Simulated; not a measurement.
# Monolayer SiS2: what a tunnelling microscope would see

Aim: relax monolayer SiS2, then simulate its STM images at several biases.

Computed with an electronic-structure code (DFT PBE+D3(BJ), scalar-relativistic, plane waves, PAW, unless a step's input says otherwise).

## 1. Starting point

The structure is monoclinic, space group P2_1/c (No. 14). The conventional cell has a = 23.019 Å, b = 7.947 Å, c = 5.880 Å, α = 90.00°, β = 90.00°, γ = 90.00°. Around S (site symmetry 1) lie 2 Si at 2.13 to 2.14 Å. Si (site symmetry 1) has 4 S at 2.13 to 2.14 Å as nearest neighbours.

Coordinates:

```
S Si
1.0
     5.87957    0.00000    0.00000
     0.00000    7.94686    0.00000
     0.00000    0.00000   23.01917
S Si
8 4
Direct
  0.18549 0.64644 0.43442
  0.68549 0.85356 0.43442
  0.22126 0.10322 0.44007
  0.72126 0.39678 0.44007
  0.81014 0.60322 0.55993
  0.31014 0.89678 0.55993
  0.84590 0.14644 0.56558
  0.34590 0.35356 0.56558
  0.34729 0.86453 0.46844
  0.84729 0.63547 0.46844
  0.68411 0.36453 0.53156
  0.18411 0.13547 0.53156
```

Free-standing sheet.

## 2. Relaxing the sheet and its cell in the plane

Input file input.yaml:

```yaml
crystal:
  lattice:
    - [5.87957118, 0.0, 0.0]
    - [0.0, 7.94685621, 0.0]
    - [0.0, 0.0, 23.0191749263]
  atoms:
    - { symbol: S, position: [0.18549343, 0.64643501, 0.4344204357] }
    - { symbol: S, position: [0.68549343, 0.85356499, 0.4344204357] }
    - { symbol: S, position: [0.22125734, 0.10322235, 0.4400733171] }
    - { symbol: S, position: [0.72125734, 0.39677765, 0.4400733171] }
    - { symbol: Si, position: [0.347289, 0.86453094, 0.4684389522] }
    - { symbol: Si, position: [0.847289, 0.63546906, 0.4684389522] }
    - { symbol: Si, position: [0.68410894, 0.36453094, 0.5315610478] }
    - { symbol: Si, position: [0.18410894, 0.13546906, 0.5315610478] }
    - { symbol: S, position: [0.8101406, 0.60322235, 0.5599266829] }
    - { symbol: S, position: [0.3101406, 0.89677765, 0.5599266829] }
    - { symbol: S, position: [0.84590451, 0.14643501, 0.5655795643] }
    - { symbol: S, position: [0.34590451, 0.35356499, 0.5655795643] }
basis:
  ecutwfc: 420.0
  fft_grid_basis: typed
kpoints:
  mp_grid: { grid: [6, 4, 1] }
hamiltonian:
  xc: pbe
  dispersion: d3bj
  pseudopotentials: { kind: paw }
scf:
  occupations: { method: gaussian, width: 0.05 }
output:
  forces: true
  eigenvalues: true
  stress: true
efield:
  axis: 3
  dipole_correction: true
  ramp_width: 0.04
relax:
  adjacent_minimum: "off"
  f_tol: 0.02
  max_steps: 60
  cell: { fix: [c, alpha, beta], stress_tol: 0.05 }
```

The run is started by

```
dft run input.yaml --threads 1 --pin off --max-ram 2211MiB --backend cpu --events-out ev --progress --plain --runs-dir out
```

Output:

```text
Warning: RAYON_NUM_THREADS=1 ignored (pool sized by the plan → 1); use --threads N
Engine: dft, aarch64-unknown-linux-gnu
Pseudopotentials: kind: paw
Pseudopotential: S, paw, valence charge 6, recommended cutoff 420 eV (normal), S.paw
Pseudopotential: Si, paw, valence charge 4, recommended cutoff 420 eV (normal), Si.paw
Functional definition: PBE
  parameter kappa = 0.804
  parameter beta = 0.06672455060314922
  exchange = pbe_x(kappa = kappa, mu = beta*pi^2/3)
  correlation = pbe_c(beta = beta)
Crystal: 12 atoms, lattice volume = 1075.550 Å³
Basis set: ecut = 420 eV, 21085 PW (Γ), exchange–correlation on 80×108×320 points (8 copies of the dense FFT grid, shifted against one another)
Bands: 44, of which v1, the nominal top of the filled ones, is band 32 counted from 1 (31 counted from 0)
Symmetry: 2 space group operations
k-points: 12 of 24 (time reversal used)
Non-local potential: S, projectors of the file, l = 0: 2, l = 1: 2, l = 2: 2
Non-local potential: Si, projectors of the file, l = 0: 2, l = 1: 2, l = 2: 2
PAW form: soft (Blöchl's): semilocal exchange-correlation on the pseudo side does not see the compensation charge
PAW one-centre angular grid: S, 110 points (default); XC on 64 Gauss nodes
PAW one-centre angular grid: Si, 110 points (default); XC on 64 Gauss nodes
Initial density: superposition of atomic densities (neutral atoms: chi_scale 0, normalization atom), corrected by the library's trained network
Initial wavefunctions: pseudopotential atomic-orbital guess
Functional: x = pbe(κ = 0.804, μ = 0.2195149727645171), c = pbe(β = 0.06672455060314922)
SCF iter   1: F=—  HF=-9769.847824 eV  |F-HF|=—  |Δ(HF+E_count)|=         —  Δρ=8.84e-4  dr2=1.15e-2  ethr=1.77e-3  p=0.000 e·Å  D=1.03e-14 V/Å  ΔV_dip=-0.00 eV  dr2_dipole=1.06e-8  V_vac-E_F(+/−)=4.70/4.70 eV  ⟨swp⟩=12.8  Hψ=3547  notcnv=0  defer=3
efield: sawtooth ramp at fractional position 0.9800 (placed from the atoms, in the widest stretch of the axis that holds none; the zero of the levels goes with the place), width 0.0400; the density the first Hamiltonian is built on has a dipole p = 0.000 e·Å; the dipole correction subtracts the counter field D = 1.03e-14 V/Å, which shifts the + side's vacuum level by -0.00 eV against the − side's; the planar-averaged density in the ramp window peaks in size at 1.2e-7 e/Å³
preconditioner: auto → Resta (q_TF=auto, 1.705 Å⁻¹)  ε∞=1.8  [insulator: Δε(μ)=3.448 eV  Ē_g=10.101 eV  σ=0.050 eV  W_gap=1.00  n_scr=90 (ndim 8)  ℏωp=9.1 eV  f_vac=0.704  D(μ)=0.00/eV (n_scr^D=0)  ε∞_Penn≈1.8  vacuum switching on, ρ_ref=7.4e-3 e/Å³]
SCF iter   2: F=—  HF=-9769.841291 eV  |F-HF|=—  |Δ(HF+E_count)|=   6.53e-3  Δρ=3.96e-4  dr2=1.41e-3  ethr=1.80e-5  p=-0.000 e·Å  D=-1.74e-5 V/Å  ΔV_dip=0.00 eV  dr2_dipole=3.06e-8  V_vac-E_F(+/−)=4.79/4.79 eV  ⟨swp⟩=2.0  Hψ=1006  notcnv=0  defer=46
SCF iter   3: F=—  HF=-9769.843155 eV  |F-HF|=—  |Δ(HF+E_count)|=   1.86e-3  Δρ=1.41e-4  dr2=2.68e-4  ethr=2.20e-6  p=0.000 e·Å  D=2.59e-5 V/Å  ΔV_dip=-0.00 eV  dr2_dipole=7.65e-8  V_vac-E_F(+/−)=4.82/4.82 eV  ⟨swp⟩=2.0  Hψ=707  notcnv=0  defer=46
SCF iter   4: F=—  HF=-9769.843703 eV  |F-HF|=—  |Δ(HF+E_count)|=   5.47e-4  Δρ=4.24e-5  dr2=2.47e-5  ethr=4.18e-7  p=-0.000 e·Å  D=-3.01e-5 V/Å  ΔV_dip=0.00 eV  dr2_dipole=1.12e-7  V_vac-E_F(+/−)=4.84/4.84 eV  ⟨swp⟩=2.0  Hψ=727  notcnv=0  defer=46
SCF iter   5: F=—  HF=-9769.843704 eV  |F-HF|=—  |Δ(HF+E_count)|=   1.08e-6  Δρ=1.33e-5  dr2=2.17e-6  ethr=3.86e-8  p=0.000 e·Å  D=3.28e-5 V/Å  ΔV_dip=-0.00 eV  dr2_dipole=1.28e-7  V_vac-E_F(+/−)=4.85/4.85 eV  ⟨swp⟩=2.0  Hψ=825  notcnv=0  defer=46
SCF iter   6: F=—  HF=-9769.843705 eV  |F-HF|=—  |Δ(HF+E_count)|=   1.46e-6  Δρ=6.52e-6  dr2=2.20e-6  ethr=3.39e-9  p=-0.000 e·Å  D=-5.98e-5 V/Å  ΔV_dip=0.00 eV  dr2_dipole=4.18e-7  V_vac-E_F(+/−)=4.85/4.85 eV  ⟨swp⟩=2.0  Hψ=724  notcnv=0  defer=46
SCF iter   7: F=—  HF=-9769.843705 eV  |F-HF|=—  |Δ(HF+E_count)|=   2.62e-7  Δρ=1.71e-6  dr2=1.04e-7  ethr=3.39e-9  p=0.000 e·Å  D=9.99e-6 V/Å  ΔV_dip=-0.00 eV  dr2_dipole=1.13e-8  V_vac-E_F(+/−)=4.85/4.85 eV  ⟨swp⟩=2.0  Hψ=617  notcnv=0  defer=46
iter 8 did not close the SCF: its close was put off until two iterations running show no level that it waits for move by more than its bar (scf_convergence_deferred on its scf_iter line)
SCF iter   8: F=-9769.843705 eV  HF=-9769.843705 eV  |F-HF|=1.33e-8  |Δ(HF+E_count)|=   9.32e-9  Δρ=5.57e-7  dr2=2.79e-9  ethr=1.56e-10  p=0.000 e·Å  D=1.14e-7 V/Å  ΔV_dip=-0.00 eV  dr2_dipole=1.05e-12  V_vac-E_F(+/−)=4.85/4.85 eV  ⟨swp⟩=15.6  Hψ=2992  notcnv=0
iter 9 did not close the SCF: its close was put off until two iterations running show no level that it waits for move by more than its bar (scf_convergence_deferred on its scf_iter line)
SCF iter   9: F=-9769.843705 eV  HF=-9769.843705 eV  |F-HF|=1.48e-9  |Δ(HF+E_count)|=   1.26e-8  Δρ=1.57e-7  dr2=2.74e-10  ethr=4.36e-12  p=0.000 e·Å  D=1.02e-8 V/Å  ΔV_dip=-0.00 eV  dr2_dipole=2.95e-13  V_vac-E_F(+/−)=4.85/4.85 eV  ⟨swp⟩=2.5  Hψ=1487  notcnv=0
SCF iter  10: F=-9769.843705 eV  HF=-9769.843705 eV  |F-HF|=5.64e-11  |Δ(HF+E_count)|=   1.56e-9  Δρ=2.85e-8  dr2=1.15e-11  ethr=1.00e-12  p=0.000 e·Å  D=1.26e-8 V/Å  ΔV_dip=-0.00 eV  dr2_dipole=2.45e-15  V_vac-E_F(+/−)=4.85/4.85 eV  ⟨swp⟩=1.4  Hψ=1317  notcnv=0
SCF 1 converged in 10 iterations: F = -9769.843705 eV  dr2 = 1.15e-11
relax step   1: F+E_penalty+E_count = -9769.84370491 eV  Δ(F+E_penalty+E_count) = +0.000e0 eV  max|allowed force component| = 2.566e-1 eV/Å  Δτ_max = 0.0000 Å  P = +0.184 GPa  Ω = 1075.550 Å³  fix = [c, alpha, beta]  reactions: c +0.318 GPa; beta +0.042 GPa/rad  (10 SCF iters, dr2 threshold 1.00e-7 eV, accepted)
[... from here on, the SCF cycles and remarks between the steps are left out ...]
relax step   2: F+E_penalty+E_count = -9769.87626402 eV  Δ(F+E_penalty+E_count) = -3.256e-2 eV  max|allowed force component| = 6.062e-2 eV/Å  Δτ_max = 0.0452 Å  P = +0.019 GPa  Ω = 1057.640 Å³  energy of the carried Pulay correction = +2.791e-4 eV  fix = [c, alpha, beta]  reactions: c -0.011 GPa; beta +0.035 GPa/rad  (6 SCF iters, dr2 threshold 1.20e-6 eV, accepted)
relax step   3: F+E_penalty+E_count = -9769.88488524 eV  Δ(F+E_penalty+E_count) = -8.621e-3 eV  max|allowed force component| = 3.010e-2 eV/Å  Δτ_max = 0.0326 Å  P = -0.036 GPa  Ω = 1050.716 Å³  energy of the carried Pulay correction = +3.883e-4 eV  fix = [c, alpha, beta]  reactions: c -0.028 GPa; beta -0.007 GPa/rad  (6 SCF iters, dr2 threshold 2.30e-7 eV, accepted)
relax step   4: F+E_penalty+E_count = -9769.89188027 eV  Δ(F+E_penalty+E_count) = -6.995e-3 eV  max|allowed force component| = 5.811e-2 eV/Å  Δτ_max = 0.0422 Å  P = +0.008 GPa  Ω = 1039.885 Å³  energy of the carried Pulay correction = +5.605e-4 eV  fix = [c, alpha, beta]  reactions: c +0.039 GPa; beta -0.000 GPa/rad  (8 SCF iters, dr2 threshold 5.66e-8 eV, accepted)
relax step   5: F+E_penalty+E_count = -9769.89545569 eV  Δ(F+E_penalty+E_count) = -3.575e-3 eV  max|allowed force component| = 2.548e-2 eV/Å  Δτ_max = 0.0284 Å  P = -0.002 GPa  Ω = 1032.033 Å³  energy of the carried Pulay correction = +6.865e-4 eV  fix = [c, alpha, beta]  reactions: c +0.003 GPa; beta -0.003 GPa/rad  (7 SCF iters, dr2 threshold 2.11e-7 eV, accepted)
relax step   6: F+E_penalty+E_count = -9769.89575053 eV  Δ(F+E_penalty+E_count) = -2.948e-4 eV  max|allowed force component| = 1.719e-3 eV/Å  Δτ_max = 0.0068 Å  P = -0.001 GPa  Ω = 1030.120 Å³  energy of the carried Pulay correction = +7.173e-4 eV  fix = [c, alpha, beta]  reactions: c +0.001 GPa; beta -0.000 GPa/rad  (6 SCF iters, dr2 threshold 4.06e-8 eV, accepted)
relax step   7: F+E_penalty+E_count = -9769.89526958 eV  Δ(F+E_penalty+E_count) = +4.809e-4 eV  max|allowed force component| = 1.725e-3 eV/Å  Δτ_max = 0.0000 Å  P = -0.002 GPa  Ω = 1030.120 Å³  fix = [c, alpha, beta]  reactions: c +0.000 GPa; beta -0.000 GPa/rad  stress off target by 6.29e-3 GPa on what of the cell is left free  SCF on the basis re-selected at this cell (its energy is not comparable with the rows above)  (6 SCF iters)
basis re-selected at this cell: Δ(F+E_penalty+E_count) = +4.809e-4 eV, ΔP = -0.001 GPa vs the last step (what re-selecting the basis moved, of the pressure what is left beyond the Pulay correction that the steps carried, after the strain that the cell walked since its last selection, with what the two solves' SCF thresholds leave and, on support functions, any second-order correction that the steps lacked; it is no measure of the basis error at this ecutwfc). This SCF's stress stands 6.29e-3 GPa from its target on what of the cell is left free (relax.cell.stress_tol is 5.00e-2 GPa) and its largest allowed force component is 1.72e-3 eV/Å (relax.f_tol is 2.00e-2 eV/Å): within both
SCF converged after 6 iterations
Free energy (F): -9769.895270 eV
Harris-Foulkes:  -9769.895270 eV  (|F-HF|=5.09e-11)
Internal energy: -9769.895270 eV  (E = F + TS)
E sigma→0 (E₀):  -9769.895270 eV
Fermi energy:    -2.231278 eV
Dipole field:    D = 0.000002 V/Å  (p = 0.000010 e·Å, saw-weighted, corrected)
Work function:   Φ+ = 4.8377 eV   Φ− = 4.8378 eV
Levels:          The Fermi level and band energies are counted from a zero that moves with the ramp; work functions are not
--- Per-component energies (eV) ---
  E_band       = -578.974865
  E_kinetic    = 1025.160976
  E_local      = -20834.341832  (includes V_loc(G=0)·N_el)
  E_nonlocal   = 327.860057
  E_hartree    = 9920.284707
  E_xc         = -999.330599
  E_vxc        = -888.389594  (∫ρ·V_xc dr)
  E_paw        = -6853.611787  (= ΣΔE_a)
  E_vpaw       = -49.833892  (= ΣTr[D̂ρ^β])
  E_aug_tail   = 0.000035  (compensation charges beyond the density's cutoff)
  E_efield     = 0.000000  (sawtooth field / dipole correction)
  E_vefield    = 0.000000  (∫n·V_field dr)
  E_ewald      = 7646.421037
  E_disp       = -2.337862  (pairwise vdW)
  E_smearing   = -0.000000  (= −TS)
  E_closure    = 0.000000  (closes the sum)
  Σ components = -9769.895270   (vs F -9769.895270, Δ=0.00e0)
--- Forces (eV/Å), atoms counted from 1 ---
  atom   1  S      0.00019756    -0.00005402    -0.00160869
  atom   2  S      0.00019756     0.00005402    -0.00160869
  atom   3  S      0.00011866    -0.00057709     0.00015625
  atom   4  S      0.00011866     0.00057709     0.00015625
  atom   5  Si    -0.00082409     0.00069775     0.00075373
  atom   6  Si    -0.00082409    -0.00069775     0.00075373
  atom   7  Si     0.00064224     0.00058465    -0.00099314
  atom   8  Si     0.00064224    -0.00058465    -0.00099314
  atom   9  S      0.00007142    -0.00042812    -0.00003307
  atom  10  S      0.00007142     0.00042812    -0.00003307
  atom  11  S     -0.00020756     0.00010984     0.00172473
  atom  12  S     -0.00020756    -0.00010984     0.00172473
  max |Σ_I F_I| component: 3.57e-6 eV/Å
--- Stress (GPa, compression-positive) ---
        0.000905       0.000000       0.000132
        0.000000      -0.006289      -0.000000
        0.000132      -0.000000       0.000064
  P = ⅓ Tr σ = -0.0018 GPa (-0.018 kbar)
--- Band table (eV; the first three rows and the last of 12) ---
  k-point 0: bands = ["-18.0737", "-17.1620", "-16.9488", "-15.8455", "-15.7130", "-15.6070", "-15.5761", "-15.3378", "-11.7648", "-10.4354", "-9.4563", "-9.2405", "-8.2068", "-8.0568", "-8.0144", "-7.7909", "-7.5633", "-7.3473", "-6.2887", "-6.0228", "-5.9669", "-5.9411", "-5.6362", "-5.4892", "-5.4121", "-4.7147", "-4.6714", "-4.6026", "-4.1986", "-4.1595", "-4.1169", "-3.9524", "-0.4181", "-0.1662", "0.2010", "0.3327", "0.5524", "1.1402", "1.2843", "1.5363", "1.6127", "1.7064", "2.1444", "2.1914"]
[... 3 lines left out ...]
--- Relaxed structure (6 steps of the walk, 6 accepted, 1 SCFs on fresh bases) ---
  F+E_penalty+E_count = -9769.89526958 eV   max|allowed force component| = 1.725e-3 eV/Å   (the final SCF, on the basis selected at the relaxed cell)
  cell:  # Å, volume = 1030.1201 Å³
    - [5.871925673010151, 0.0, 7.374679263036162e-114]
    - [0.0, 7.621098359975002, 0.0]
    - [2.887268931425482e-113, 0.0, 23.0191749263]
  atoms:
    - { symbol: S, position: [0.18863543891841292, 0.6370214420824654, 0.43082711450680194] }
    - { symbol: S, position: [0.688635438918413, 0.8629785579175343, 0.43082711450680194] }
    - { symbol: S, position: [0.21231785343065424, 0.11348056350654674, 0.4410790398819421] }
    - { symbol: S, position: [0.7123178534306542, 0.38651943649345305, 0.4410790398819421] }
    - { symbol: Si, position: [0.3506515184293169, 0.8640852756456244, 0.4664472884454954] }
    - { symbol: Si, position: [0.8506515184293167, 0.6359147243543752, 0.4664472884454954] }
    - { symbol: Si, position: [0.6807495905697901, 0.3640829193026713, 0.5335534586986138] }
    - { symbol: Si, position: [0.18074959056979018, 0.13591708069732863, 0.5335534586986138] }
    - { symbol: S, position: [0.8190775850360255, 0.6134784885773625, 0.5589214594725223] }
    - { symbol: S, position: [0.31907758503602535, 0.8865215114226372, 0.5589214594725223] }
    - { symbol: S, position: [0.8427618336158006, 0.13701476891163755, 0.569171638994624] }
    - { symbol: S, position: [0.3427618336158004, 0.3629852310883624, 0.569171638994624] }
```

It took 12 min on 1 thread of Arm Neoverse N1, shared host; peak memory 1 GiB.

Step by step:

```csv
step,energy from step 1 (eV/cell),largest force component (eV/Å)
1,0.0000,0.2566
2,-0.0326,0.0606
3,-0.0412,0.0301
4,-0.0482,0.0581
5,-0.0518,0.0255
6,-0.0520,0.0017
7,-0.0516,0.0017
```

Step 1 is the start. Step 7 repeats the geometry before it on a plane-wave basis chosen anew for that cell, so its energy need not be comparable with the rows above.

|  | before | after | change |
| --- | --- | --- | --- |
| a (Å) | 5.880 | 5.872 | -0.1 % |
| b (Å) | 7.947 | 7.621 | -4.1 % |
| γ (°) | 90.00 | 90.00 | +0.0 % |
| thickness between outer atoms (Å) | 3.019 | 3.185 | +5.5 % |

A dipole layer in the vacuum cancels the field that periodic copies would set up if the slab's two faces differ.

This gives gap on the mesh 3.28 eV.

## 3. The cell for the images

Clean surface before relaxation. Its planes from the bottom up:

```tsv
plane	atoms per cell	height over the lowest (Å)
1	S4	0.00
2	Si2	0.70
3	Si2	2.25
4	S4	2.95
```

(Part 1 of 2 ends here.)
